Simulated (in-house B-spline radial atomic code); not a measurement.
# U²¹⁺: excited configurations

Aim: the energies of several excited configurations of U²¹⁺ above a reference configuration, each from its own self-consistent run.

The numbers are computed with in-house B-spline radial atomic code version 1 (Dirac-Hartree-Fock, average of configuration, Fermi nucleus, basis-set limit), except any that are marked as measured or tabulated.

### Step 1. The system

```
element       : uranium (Z = 92)
charge        : +21
electrons     : 71
configuration : [Xe] 4f14 5d3
Hamiltonian   : Dirac-Coulomb
nucleus       : Fermi, rms radius 5.857 fm
```

The outer shells:

[Xe] 4f14 5d3
```
[Xe] core
4f [↑↓][↑↓][↑↓][↑↓][↑↓][↑↓][↑↓]
5d [↑ ][↑ ][↑ ][  ][  ]
```

The boxes draw the filling by Hund's rule, which heavy ions in jj coupling don't follow; these runs average over all states of the configuration.

Settings, as recorded:

```ini
Z = 92
electrons = 71.0
configuration = [Xe] 4f14 5d3
hamiltonian = dirac
method = hf
spin_polarised = False
nucleus = fermi
rms_radius = 5.8571
mass_number = 238
atomic_mass = 238.050786936
speed_of_light = 137.035999084
```

This reference run was done before. Its total energy is -27896.850234 hartree, and its levels are (the highest eight at most):

```
orbital  occupation  energy (eV)  <r> (bohr)
  4d5/2           6     -1218.64      0.3591
  4f5/2           6      -868.22      0.3460
  4f7/2           8      -856.76      0.3511
  5s1/2           2      -766.45      0.6462
  5p1/2           2      -694.02      0.6645
  5p3/2           4      -630.32      0.7237
  5d3/2         1.2      -526.97      0.7710
  5d5/2         1.8      -516.30      0.7887
```

### Step 2. Configuration [Xe] 4f14 5d2 8d1

The settings differ from step 1 so:

```diff
@@ -2,3 +2,3 @@
 electrons = 71.0
-configuration = [Xe] 4f14 5d3
+configuration = [Xe] 4f14 5d2 8d1
 hamiltonian = dirac
```

Main fields of the result record, rounded:

```text
{
  "status": "converged",
  "iterations": 9,
  "energy [hartree]": {"total": -27883.1270356, "kinetic": 34109.6376963, "nuclear": -70636.6491604, "coulomb": 9090.14878534, "exact_exchange": -446.264356871},
  "breit [hartree]": {"gaunt": 41.91998, "retardation": -4.41414, "frequency_dependence": -1.004962},
  "qed [hartree]": {"self_energy": 33.87586, "uehling": -8.439277, "wichmann_kroll": 0.4495777},
  "total_with_corrections [hartree]": -27820.7032962,
  "orbitals [hartree, bohr; first row names the columns]": [
    ["name", "occ", "eps", "<r>"],
    ["1s1/2", 2.0, -4297.5736, 0.013658],
    ["2s1/2", 2.0, -824.54007, 0.056523],
    ["2p1/2", 2.0, -794.80368, 0.045827],
    ["2p3/2", 4.0, -653.97392, 0.056011],
    ["3s1/2", 2.0, -224.68844, 0.14696],
    ["3p1/2", 2.0, -211.21156, 0.13818],
    ["3p3/2", 4.0, -178.38294, 0.1564],
    ["3d3/2", 4.0, -157.13409, 0.13509],
    ["3d5/2", 6.0, -150.52024, 0.14048],
    ["4s1/2", 2.0, -71.950707, 0.31886],
    ["4p1/2", 2.0, -65.819006, 0.31729],
    ["4p3/2", 4.0, -57.092507, 0.35153],
    ["4d3/2", 4.0, -47.259986, 0.34836],
    ["4d5/2", 6.0, -45.634301, 0.35874],
    ["5s1/2", 2.0, -28.885237, 0.64331],
    ["5p1/2", 2.0, -26.197458, 0.66099],
    ["5p3/2", 4.0, -23.822394, 0.71924],
    ["4f5/2", 6.0, -32.764743, 0.34537],
    ["4f7/2", 8.0, -32.342598, 0.3504],
    ["5d3/2", 0.8, -20.039434, 0.76399],
    ["5d5/2", 1.2, -19.639495, 0.7812],
    ["8d3/2", 0.4, -5.4159847, 2.9374],
    ["8d5/2", 0.6, -5.3631007, 2.9673]
  ],
  "sum_r [bohr^k]": {"-1": 767.9386, "1": 24.12438, "2": 20.19522},
  "energy_minus_base [hartree]": 13.7231983,
  "energy_minus_base_with_corrections [hartree]": 13.7168277
}
```

Run time: 1.1 s. Hardware: 1 thread, shared host.

energy_minus_base is the energy less that of the reference run.

### Step 3. Run with [Xe] 4f14 5d2 6g1

The settings differ from step 2 so:

```diff
@@ -2,3 +2,3 @@
 electrons = 71.0
-configuration = [Xe] 4f14 5d2 8d1
+configuration = [Xe] 4f14 5d2 6g1
 hamiltonian = dirac
```

Main fields:

```text
{
  "status": "converged",
  "iterations": 9,
  "energy [hartree]": {"total": -27885.0110625, "kinetic": 34111.3743947, "nuclear": -70657.8983774, "coulomb": 9107.83068512, "exact_exchange": -446.317764953},
  "breit [hartree]": {"gaunt": 41.91694, "retardation": -4.413701, "frequency_dependence": -1.004932},
  "qed [hartree]": {"self_energy": 33.87568, "uehling": -8.439262, "wichmann_kroll": 0.4495769},
  "total_with_corrections [hartree]": -27822.5900501,
  "orbitals [hartree, bohr; first row names the columns]": [
    ["name", "occ", "eps", "<r>"],
    ["1s1/2", 2.0, -4297.3422, 0.013658],
    ["2s1/2", 2.0, -824.30402, 0.056522],
    ["2p1/2", 2.0, -794.56889, 0.045827],
    ["2p3/2", 4.0, -653.73774, 0.056011],
    ["3s1/2", 2.0, -224.43954, 0.14695],
    ["3p1/2", 2.0, -210.9638, 0.13818],
    ["3p3/2", 4.0, -178.13287, 0.15639],
    ["3d3/2", 4.0, -156.88668, 0.13508],
    ["3d5/2", 6.0, -150.2721, 0.14047],
    ["4s1/2", 2.0, -71.687121, 0.31886],
    ["4p1/2", 2.0, -65.555807, 0.31728],
    ["4p3/2", 4.0, -56.828688, 0.35153],
    ["4d3/2", 4.0, -46.997015, 0.34837],
    ["4d5/2", 6.0, -45.371209, 0.35876],
    ["5s1/2", 2.0, -28.635647, 0.64382],
    ["5p1/2", 2.0, -25.950497, 0.66162],
    ["5p3/2", 4.0, -23.582055, 0.72007],
    ["4f5/2", 6.0, -32.504326, 0.34542],
    ["4f7/2", 8.0, -32.082094, 0.35045],
    ["5d3/2", 0.8, -19.804403, 0.76548],
    ["5d5/2", 1.2, -19.406252, 0.78278],
    ["6g7/2", 0.44444, -7.2709298, 1.7714],
    ["6g9/2", 0.55556, -7.2679452, 1.7732]
  ],
  "sum_r [bohr^k]": {"-1": 768.1696, "1": 22.95084, "2": 14.06359},
  "energy_minus_base [hartree]": 11.8391713,
  "energy_minus_base_with_corrections [hartree]": 11.8300738
}
```

Run time: 1.1 s. Hardware: 1 thread, shared host.

### Step 4. Configuration [Xe] 4f13 5d3 6d1

The settings differ from step 3 so:

```diff
@@ -2,3 +2,3 @@
 electrons = 71.0
-configuration = [Xe] 4f14 5d2 6g1
+configuration = [Xe] 4f13 5d3 6d1
 hamiltonian = dirac
```

Main fields:

```text
{
  "status": "converged",
  "iterations": 9,
  "energy [hartree]": {"total": -27876.6490135, "kinetic": 34105.6350611, "nuclear": -70601.460392, "coulomb": 9062.35267687, "exact_exchange": -443.176359502},
  "breit [hartree]": {"gaunt": 41.93662, "retardation": -4.417862, "frequency_dependence": -1.005595},
  "qed [hartree]": {"self_energy": 33.88053, "uehling": -8.439939, "wichmann_kroll": 0.4496132},
  "total_with_corrections [hartree]": -27814.2089139,
  "orbitals [hartree, bohr; first row names the columns]": [
    ["name", "occ", "eps", "<r>"],
    ["1s1/2", 2.0, -4297.9723, 0.013658],
    ["2s1/2", 2.0, -825.01878, 0.056526],
    ["2p1/2", 2.0, -795.2621, 0.045831],
    ["2p3/2", 4.0, -654.45383, 0.056016],
    ["3s1/2", 2.0, -225.28175, 0.14695],
    ["3p1/2", 2.0, -211.79609, 0.13818],
    ["3p3/2", 4.0, -178.96862, 0.15638],
    ["3d3/2", 4.0, -157.70732, 0.13507],
    ["3d5/2", 6.0, -151.09692, 0.14045],
    ["4s1/2", 2.0, -72.343923, 0.31809],
    ["4p1/2", 2.0, -66.206263, 0.3164],
    ["4p3/2", 4.0, -57.415671, 0.35034],
    ["4d3/2", 4.0, -47.573093, 0.34674],
    ["4d5/2", 6.0, -45.930962, 0.35698],
    ["5s1/2", 2.0, -28.866398, 0.63962],
    ["5p1/2", 2.0, -26.177746, 0.65679],
    ["5p3/2", 4.0, -23.762558, 0.7146],
    ["4f5/2", 5.5714, -33.144903, 0.34241],
    ["4f7/2", 7.4286, -32.71638, 0.34729],
    ["5d3/2", 1.2, -19.917933, 0.75687],
    ["5d5/2", 1.8, -19.508723, 0.77405],
    ["6d3/2", 0.4, -11.310793, 1.3689],
    ["6d5/2", 0.6, -11.147249, 1.3904]
  ],
  "sum_r [bohr^k]": {"-1": 767.5561, "1": 22.85618, "2": 12.95629},
  "energy_minus_base [hartree]": 20.2012203,
  "energy_minus_base_with_corrections [hartree]": 20.21121
}
```

It took 0.98 s on 1 thread, shared host.

### Step 5. Run with [Xe] 4f14 5d2 7f1

The settings differ from step 4 so:

```diff
@@ -2,3 +2,3 @@
 electrons = 71.0
-configuration = [Xe] 4f13 5d3 6d1
+configuration = [Xe] 4f14 5d2 7f1
 hamiltonian = dirac
```

Main fields:

```text
{
  "status": "converged",
  "iterations": 9,
  "energy [hartree]": {"total": -27884.0842819, "kinetic": 34110.4806487, "nuclear": -70645.9311539, "coulomb": 9097.651325, "exact_exchange": -446.285101809},
  "breit [hartree]": {"gaunt": 41.91832, "retardation": -4.413904, "frequency_dependence": -1.004934},
  "qed [hartree]": {"self_energy": 33.87568, "uehling": -8.439262, "wichmann_kroll": 0.4495769},
  "total_with_corrections [hartree]": -27821.6620891,
  "orbitals [hartree, bohr; first row names the columns]": [
    ["name", "occ", "eps", "<r>"],
    ["1s1/2", 2.0, -4297.4723, 0.013658],
    ["2s1/2", 2.0, -824.43406, 0.056522],
    ["2p1/2", 2.0, -794.69892, 0.045827],
    ["2p3/2", 4.0, -653.86781, 0.056011],
    ["3s1/2", 2.0, -224.57532, 0.14696],
    ["3p1/2", 2.0, -211.09893, 0.13818],
    ["3p3/2", 4.0, -178.27014, 0.1564],
    ["3d3/2", 4.0, -157.02191, 0.13509],
    ["3d5/2", 6.0, -150.40785, 0.14048],
    ["4s1/2", 2.0, -71.841863, 0.31888],
    ["4p1/2", 2.0, -65.710122, 0.31731],
    ["4p3/2", 4.0, -56.984929, 0.35156],
    ["4d3/2", 4.0, -47.152032, 0.34839],
    ["4d5/2", 6.0, -45.526658, 0.35878],
    ["5s1/2", 2.0, -28.786745, 0.64348],
    ["5p1/2", 2.0, -26.099768, 0.6612],
    ["5p3/2", 4.0, -23.72676, 0.7195],
    ["4f5/2", 6.0, -32.657415, 0.34542],
    ["4f7/2", 8.0, -32.235436, 0.35045],
    ["5d3/2", 0.8, -19.945097, 0.76462],
    ["5d5/2", 1.2, -19.545657, 0.78187],
    ["7f5/2", 0.42857, -6.3550144, 2.3425],
    ["7f7/2", 0.57143, -6.3317941, 2.3519]
  ],
  "sum_r [bohr^k]": {"-1": 768.0395, "1": 23.52129, "2": 16.66332},
  "energy_minus_base [hartree]": 12.7659519,
  "energy_minus_base_with_corrections [hartree]": 12.7580348
}
```

Wall time 1.1 s (1 thread, shared host).

### Step 6. Configuration [Kr] 4d9 4f14 5s2 5p6 5d3 8g1

The settings differ from step 5 so:

```diff
@@ -2,3 +2,3 @@
 electrons = 71.0
-configuration = [Xe] 4f14 5d2 7f1
+configuration = [Kr] 4d9 4f14 5s2 5p6 5d3 8g1
 hamiltonian = dirac
```

Main fields:

```text
{
  "status": "converged",
  "iterations": 9,
  "energy [hartree]": {"total": -27855.7105341, "kinetic": 34082.8479502, "nuclear": -70524.5185795, "coulomb": 9027.97613484, "exact_exchange": -442.016039632},
  "breit [hartree]": {"gaunt": 41.8785, "retardation": -4.408544, "frequency_dependence": -1.005388},
  "qed [hartree]": {"self_energy": 33.88051, "uehling": -8.440445, "wichmann_kroll": 0.4496399},
  "total_with_corrections [hartree]": -27793.3195359,
  "orbitals [hartree, bohr; first row names the columns]": [
    ["name", "occ", "eps", "<r>"],
    ["1s1/2", 2.0, -4298.8179, 0.013658],
    ["2s1/2", 2.0, -825.7616, 0.056519],
    ["2p1/2", 2.0, -796.03542, 0.045824],
    ["2p3/2", 4.0, -655.19242, 0.056006],
    ["3s1/2", 2.0, -225.7516, 0.14691],
    ["3p1/2", 2.0, -212.28675, 0.13814],
    ["3p3/2", 4.0, -179.43398, 0.15633],
    ["3d3/2", 4.0, -158.20736, 0.13516],
    ["3d5/2", 6.0, -151.58622, 0.14056],
    ["4s1/2", 2.0, -72.720339, 0.3181],
    ["4p1/2", 2.0, -66.561975, 0.31641],
    ["4p3/2", 4.0, -57.778072, 0.35039],
    ["4d3/2", 3.6, -48.040224, 0.34649],
    ["4d5/2", 5.4, -46.400867, 0.35669],
    ["4f5/2", 6.0, -33.515319, 0.34256],
    ["4f7/2", 8.0, -33.087606, 0.34744],
    ["5s1/2", 2.0, -29.274879, 0.63926],
    ["5p1/2", 2.0, -26.583763, 0.65637],
    ["5p3/2", 4.0, -24.163323, 0.71389],
    ["5d3/2", 1.2, -20.308426, 0.75747],
    ["5d5/2", 1.8, -19.897144, 0.77464],
    ["8g7/2", 0.44444, -4.0580008, 3.5849],
    ["8g9/2", 0.55556, -4.0560659, 3.5871]
  ],
  "sum_r [bohr^k]": {"-1": 766.7198, "1": 25.05058, "2": 25.46296},
  "energy_minus_base [hartree]": 41.1396997,
  "energy_minus_base_with_corrections [hartree]": 41.1005879
}
```

Wall time 1.3 s (1 thread, shared host).

### Step 7. Energies above the reference

| net move | configuration | energy above the reference (eV) | with Breit, QED, recoil (eV) | largest <r> (bohr) |
| --- | --- | --- | --- | --- |
| 5d → 6g | [Xe] 4f14 5d2 6g1 | 322.16 | 321.91 | 1.77 |
| 5d → 7f | [Xe] 4f14 5d2 7f1 | 347.38 | 347.16 | 2.35 |
| 5d → 8d | [Xe] 4f14 5d2 8d1 | 373.43 | 373.25 | 2.97 |
| 4f → 6d | [Xe] 4f13 5d3 6d1 | 549.70 | 549.98 | 1.39 |
| 4d → 8g | [Kr] 4d9 4f14 5s2 5p6 5d3 8g1 | 1119.47 | 1118.40 | 3.59 |

Quantum defects of the promoted electron, δ = n − ζ/√(−2ε) with ζ = 22 and ε its orbital energy in hartree:

| promotion | δ |
| --- | --- |
| 5d → 6g | 0.230 |
| 5d → 7f | 0.823 |
| 5d → 8d | 1.296 |
| 4f → 6d | 1.354 |
| 4d → 8g | 0.277 |

**Reading.** The lowest of them is 5d → 6g at 322.16 eV and the highest 4d → 8g at 1119.47 eV. 2 of them lie more than 2 % above the ionisation threshold that Koopmans' theorem gives (516.30 eV), where such states can decay by emitting an electron. Of those tabulated, the defect is largest for 6d (1.35) and least for 6g (0.23). Two partly filled shells share a symmetry and can mix in the average, which may lower the energy, for: 5d → 8d; 4f → 6d; 4d → 8g. These are averages over configurations, without correlation, not spectroscopic levels.
